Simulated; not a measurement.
# HfB2: response to strain, part 2 of 2

Aim: deform HfB2 (zz strain of +1 %) and compute stress, forces and field gradients with LAPW, PAW and all-electron datasets made for the crystal.

DFT PBEsol; a database cell (COD). «Crystal datasets» are all-electron PAW datasets made for this crystal. The steps go on from the part before.

## Step 5: All-electron PAW on datasets made for the crystal

Contents of input.yaml:

```yaml
crystal:
  lattice:
    - [3.1400001005, 0.0, 0.0]
    - [-1.5700000503, 2.7193198549, 0.0]
    - [0.0, 0.0, 3.5148]
  atoms:
    - { symbol: Hf, position: [0.0, 0.0, 0.0] }
    - { symbol: B, position: [0.3333333333, 0.6666666667, 0.5] }
    - { symbol: B, position: [0.6666666667, 0.3333333333, 0.5] }
kpoints:
  mp_grid: { grid: [13, 13, 11] }
scf:
  occupations: { method: fermi_dirac, width: 0.05 }
hamiltonian:
  xc: pbesol
  pseudopotentials: { kind: all_electron, datasets: crystal }
output:
  forces: true
  stress: true
  eigenvalues: true
  efg: { contact_densities: true }
```

On the command line:

```console
> dft run input.yaml --threads 1 --pin off --max-ram 6144MiB --backend cpu --events-out ev --progress --plain --runs-dir out
```

The program printed:

```text
hamiltonian.pseudopotentials.datasets: crystal makes datasets for this crystal and solves the spheres of its atoms anew in each pass: cutoff 400.0 eV, the density's 1600.0 eV; for an error of 0.50 meV an atom under PBE, 1.5 meV for the cell; an energy difference from a run of another recipe may be off by several times the error for the cell, under r2SCAN by more, where some 0.1 meV an atom stays at smaller errors; B in spheres of 0.905 Å, 3 of its electrons in bands; Hf in spheres of 1.376 Å, 26 of its electrons in bands
Hf: output.efg is read without spin–orbit coupling, which moves field gradients at and beside such atoms by some per cent and up to a factor of two; PAW files take it under magnetization.noncollinear and magnetization.spin_orbit
Engine: dft
Pseudopotentials: kind: all_electron
Pseudopotential: Hf, paw, valence charge 26, recommended cutoff 400 eV (normal), Koelling and Harmon's equation, gaussian nucleus
Pseudopotential: B, paw, valence charge 3, recommended cutoff 400 eV (normal), Koelling and Harmon's equation, gaussian nucleus
Functional definition: PBEsol
  exchange = pbesol_x
  correlation = pbesol_c
Crystal: 3 atoms, lattice volume = 30.012 Å³
Basis set: ecut = 400 eV, 563 PW (Γ), exchange–correlation on 48×48×48 points (8 copies of the dense FFT grid, shifted against one another)
Bands: 20, of which v1, the nominal top of the filled ones, is band 16 counted from 1 (15 counted from 0)
Symmetry: 24 space group operations
Space group: P6/mmm (ITA 191), of the structure as read, at distance tolerance 3.1e-5 Å
k-points: 126 of 1859
Non-local potential: Hf, projectors of the file, l = 0: 2, l = 1: 2, l = 2: 1, l = 3: 2
Non-local potential: B, projectors of the file, l = 0: 1, l = 1: 1
PAW form: soft (Blöchl's): semilocal exchange-correlation on the pseudo side does not see the compensation charge
PAW one-centre angular grid: Hf, 590 points (default); XC on its mesh's 1825 points in the sphere
PAW one-centre angular grid: B, 110 points (default); XC on its mesh's 1943 points in the sphere
Initial density: superposition of atomic densities (neutral atoms: chi_scale 0, normalization atom)
Initial wavefunctions: pseudopotential atomic-orbital guess
Functional: x = pbesol(κ = 0.804, μ = 0.12345679012345678), c = pbesol(β = 0.046)
iter 1 solved again at ethr=1.24e-2 eV; its pass at ethr=1.00e-1 eV (dr2=3.97e0 eV) is discarded
SCF iter   1: F=—  HF=-411476.980525 eV  |F-HF|=—  |Δ(HF+E_count)|=         —  Δρ=8.13e-2  dr2=3.83e0  ethr=1.24e-2  ⟨swp⟩=2.0  Hψ=12814  notcnv=0
preconditioner: auto → none  [metal: Δε(μ)=0.080 eV  Ē_g=16.665 eV  σ=0.050 eV  W_gap=0.34  n_scr=8 (ndim 8)  ℏωp=37.1 eV  f_vac=0.000  D(μ)=0.38/eV (n_scr^D=0)  sad-step TF]
SCF iter   2: F=—  HF=-411476.444848 eV  |F-HF|=—  |Δ(HF+E_count)|=   5.36e-1  Δρ=4.80e-2  dr2=1.36e0  ethr=1.20e-2  ⟨swp⟩=3.1  Hψ=5344  notcnv=0  defer=7
SCF iter   3: F=—  HF=-411476.155940 eV  |F-HF|=—  |Δ(HF+E_count)|=   2.89e-1  Δρ=2.01e-2  dr2=2.53e-1  ethr=4.25e-3  ⟨swp⟩=4.2  Hψ=6534  notcnv=0  defer=9
iter 4 solved again at ethr=7.57e-5 eV; its pass at ethr=7.92e-4 eV (dr2=2.42e-2 eV) is discarded
SCF iter   4: F=—  HF=-411476.046818 eV  |F-HF|=—  |Δ(HF+E_count)|=   1.09e-1  Δρ=7.75e-3  dr2=2.37e-2  ethr=7.57e-5  ⟨swp⟩=2.1  Hψ=11744  notcnv=0  defer=5
SCF iter   5: F=—  HF=-411476.054260 eV  |F-HF|=—  |Δ(HF+E_count)|=   7.44e-3  Δρ=2.16e-3  dr2=2.11e-3  ethr=7.42e-5  ⟨swp⟩=3.2  Hψ=6045  notcnv=0  defer=4
SCF iter   6: F=—  HF=-411476.052562 eV  |F-HF|=—  |Δ(HF+E_count)|=   1.70e-3  Δρ=1.11e-3  dr2=8.32e-4  ethr=6.60e-6  ⟨swp⟩=3.2  Hψ=6958  notcnv=0
SCF iter   7: F=—  HF=-411476.052349 eV  |F-HF|=—  |Δ(HF+E_count)|=   2.13e-4  Δρ=9.32e-5  dr2=4.60e-6  ethr=2.60e-6  ⟨swp⟩=3.0  Hψ=6437  notcnv=0  defer=1
SCF iter   8: F=—  HF=-411476.052264 eV  |F-HF|=—  |Δ(HF+E_count)|=   8.52e-5  Δρ=5.38e-5  dr2=1.50e-6  ethr=1.44e-8  ⟨swp⟩=3.7  Hψ=5367  notcnv=0
SCF iter   9: F=—  HF=-411476.052264 eV  |F-HF|=—  |Δ(HF+E_count)|=   7.47e-8  Δρ=1.55e-6  dr2=4.67e-10  ethr=4.69e-9  ⟨swp⟩=3.0  Hψ=5166  notcnv=0
SCF iter  10: F=—  HF=-411476.052279 eV  |F-HF|=—  |Δ(HF+E_count)|=   1.52e-5  Δρ=7.22e-6  dr2=1.45e-9  ethr=1.46e-12  ⟨swp⟩=4.0  Hψ=7150  notcnv=0
SCF iter  11: F=—  HF=-411476.052279 eV  |F-HF|=—  |Δ(HF+E_count)|=   3.25e-8  Δρ=6.26e-6  dr2=7.72e-9  ethr=1.46e-12  ⟨swp⟩=4.0  Hψ=7053  notcnv=0
SCF iter  12: F=-411476.052279 eV  HF=-411476.052279 eV  |F-HF|=1.11e-9  |Δ(HF+E_count)|=   2.92e-8  Δρ=1.68e-6  dr2=1.65e-9  ethr=1.46e-12  ⟨swp⟩=4.0  Hψ=7104  notcnv=0
SCF 1 converged in 12 iterations: F = -411476.052278 eV  dr2 = 1.65e-9
SCF converged after 12 iterations
Free energy (F): -411476.052278 eV
Harris-Foulkes:  -411476.052278 eV  (|F-HF|=1.11e-9)
Internal energy: -411476.050721 eV  (E = F + TS)
E sigma→0 (E₀):  -411476.051499 eV
Entropy (-TS):   -0.001557 eV (-0.519 meV/atom)
Past the cutoff: the bands carry plane waves up to 1.75 times it, of which those up to 1.5 times it add -0.000228 eV an atom, each by itself; the spheres take 0.000150 eV an atom off the energy for waves past 1.75 times it
By the cutoff:   a pressure is off by up to 0.007 GPa (1.2 times the spheres' own share and the shells' term, over an atom's volume, and 0.004 GPa: a bound that held against runs at twice the plane waves)
Past the cutoffs: a stress includes 0.0004 GPa for waves and charges beyond them, in addition to the slope of what the spheres take
In the spheres:  the bands' charges fall short by 6.9e-7 e at most (sound up to 1e-3)
Fermi energy:    20.629506 eV
--- Per-component energies (eV) ---
  The terms above E_closure are by the made datasets' own strengths, without shells solved beside the bands.
--- Forces (eV/Å), atoms counted from 1 ---
  atom   1  Hf     0.00000000    -0.00000000     0.00000000
  atom   2  B      0.00000000    -0.00000000     0.00000000
  atom   3  B     -0.00000000     0.00000000     0.00000000
  max |Σ_I F_I| component: 1.85e-17 eV/Å
--- Stress (GPa, compression-positive) ---
       -4.984873      -0.000000      -0.000000
       -0.000000      -4.984873      -0.000000
       -0.000000      -0.000000      -9.462089
  P = ⅓ Tr σ = -6.4773 GPa (-64.773 kbar)
--- PAW observables at the nuclei: V_zz in 10²¹ V/m², potentials from the cell's mean, atoms counted from 1 ---
  atom   1  Hf V_zz =   +11.674921   η = 0.0000   by run symmetry: allowed
            electrostatic potential = -14181.404765 V   contact ρ = 7515498.210804 e/Å³
  atom   2  B  V_zz =    +0.136836   η = 0.0000   by run symmetry: allowed
            electrostatic potential = -335.022368 V   contact ρ = 481.260344 e/Å³
  atom   3  B  V_zz =    +0.136836   η = 0.0000   by run symmetry: allowed
            electrostatic potential = -335.022368 V   contact ρ = 481.260344 e/Å³
--- Band table (eV; the first three rows and the last of 126) ---
  k-point 0: bands = ["-41.2165", "-10.0887", "-9.5945", "-9.5945", "6.9000", "8.7985", "8.8158", "8.8313", "8.8313", "8.8329", "8.8329", "8.9248", "17.4931", "17.7554", "17.7554", "17.7698", "24.4953", "24.4953"]
  k-point 1: bands = ["-41.2160", "-10.1093", "-9.5931", "-9.5931", "7.0276", "8.7973", "8.8158", "8.8314", "8.8314", "8.8329", "8.8329", "8.9248", "16.4736", "17.8388", "17.8388", "18.7407", "23.6430", "23.6430"]
  k-point 2: bands = ["-41.2147", "-10.1641", "-9.5892", "-9.5892", "7.3945", "8.7948", "8.8157", "8.8272", "8.8272", "8.8371", "8.8371", "8.9248", "15.2949", "18.0843", "18.0843", "19.8050", "22.6179", "22.6179"]
  k-point 125: bands = ["-41.1562", "-10.1451", "-10.1415", "-10.0310", "8.8067", "8.8142", "8.8235", "8.8287", "8.8291", "8.8449", "8.8983", "11.2062", "11.9686", "15.0295", "17.3728", "17.4151", "24.8165", "25.9822"]
```

Run time: 26 s. Hardware: 1 thread of Intel Xeon Platinum 8488C (Sapphire Rapids), shared host; peak memory 0.73 GiB.

Read from it: pressure -6.48 GPa; no gap; Vzz Hf1 11.67 (η = 0.00), B2 0.14 (η = 0.00) (10²¹ V/m²).

## Step 6: Side by side

Stress (GPa, compression positive):

```tsv
method	xx	yy	zz	yz	xz	xy
LAPW	-4.98	-4.98	-9.46	0.00	0.00	0.00
PAW	-5.01	-5.01	-9.58	0.00	0.00	0.00
crystal datasets	-4.98	-4.98	-9.46	0.00	0.00	0.00
```

| method | pressure (GPa) | Vzz Hf1 (10²¹ V/m²) | Vzz B2 (10²¹ V/m²) | SCF cycles, all passes |
| --- | --- | --- | --- | --- |
| LAPW | -6.48 | – | – | 9 |
| PAW | -6.53 | 11.14 | 0.11 | 6 |
| crystal datasets | -6.48 | 11.67 | 0.14 | 12 |

## Step 7: Summary of results

The summary covers parts 1 to 2.

| quantity | value |
| --- | --- |
| pressure | LAPW -6.48, PAW -6.53, crystal datasets -6.48 GPa |
| largest shear or deviatoric stress (LAPW) | 2.99 GPa |

**Reading.** The largest part of the stress beyond the pressure is 2.99 GPa in size, in the zz component; the atoms are carried along and not relaxed. No run of the undeformed cell stands beside it, so the pressure holds what the given cell had before the change. PAW: stress within 0.12 GPa of LAPW. Crystal datasets: stress within 0.01 GPa of LAPW. Spin-orbit coupling is left out, though the cell holds Hf; in elements this heavy it can shift bands and gaps by tenths of an eV.
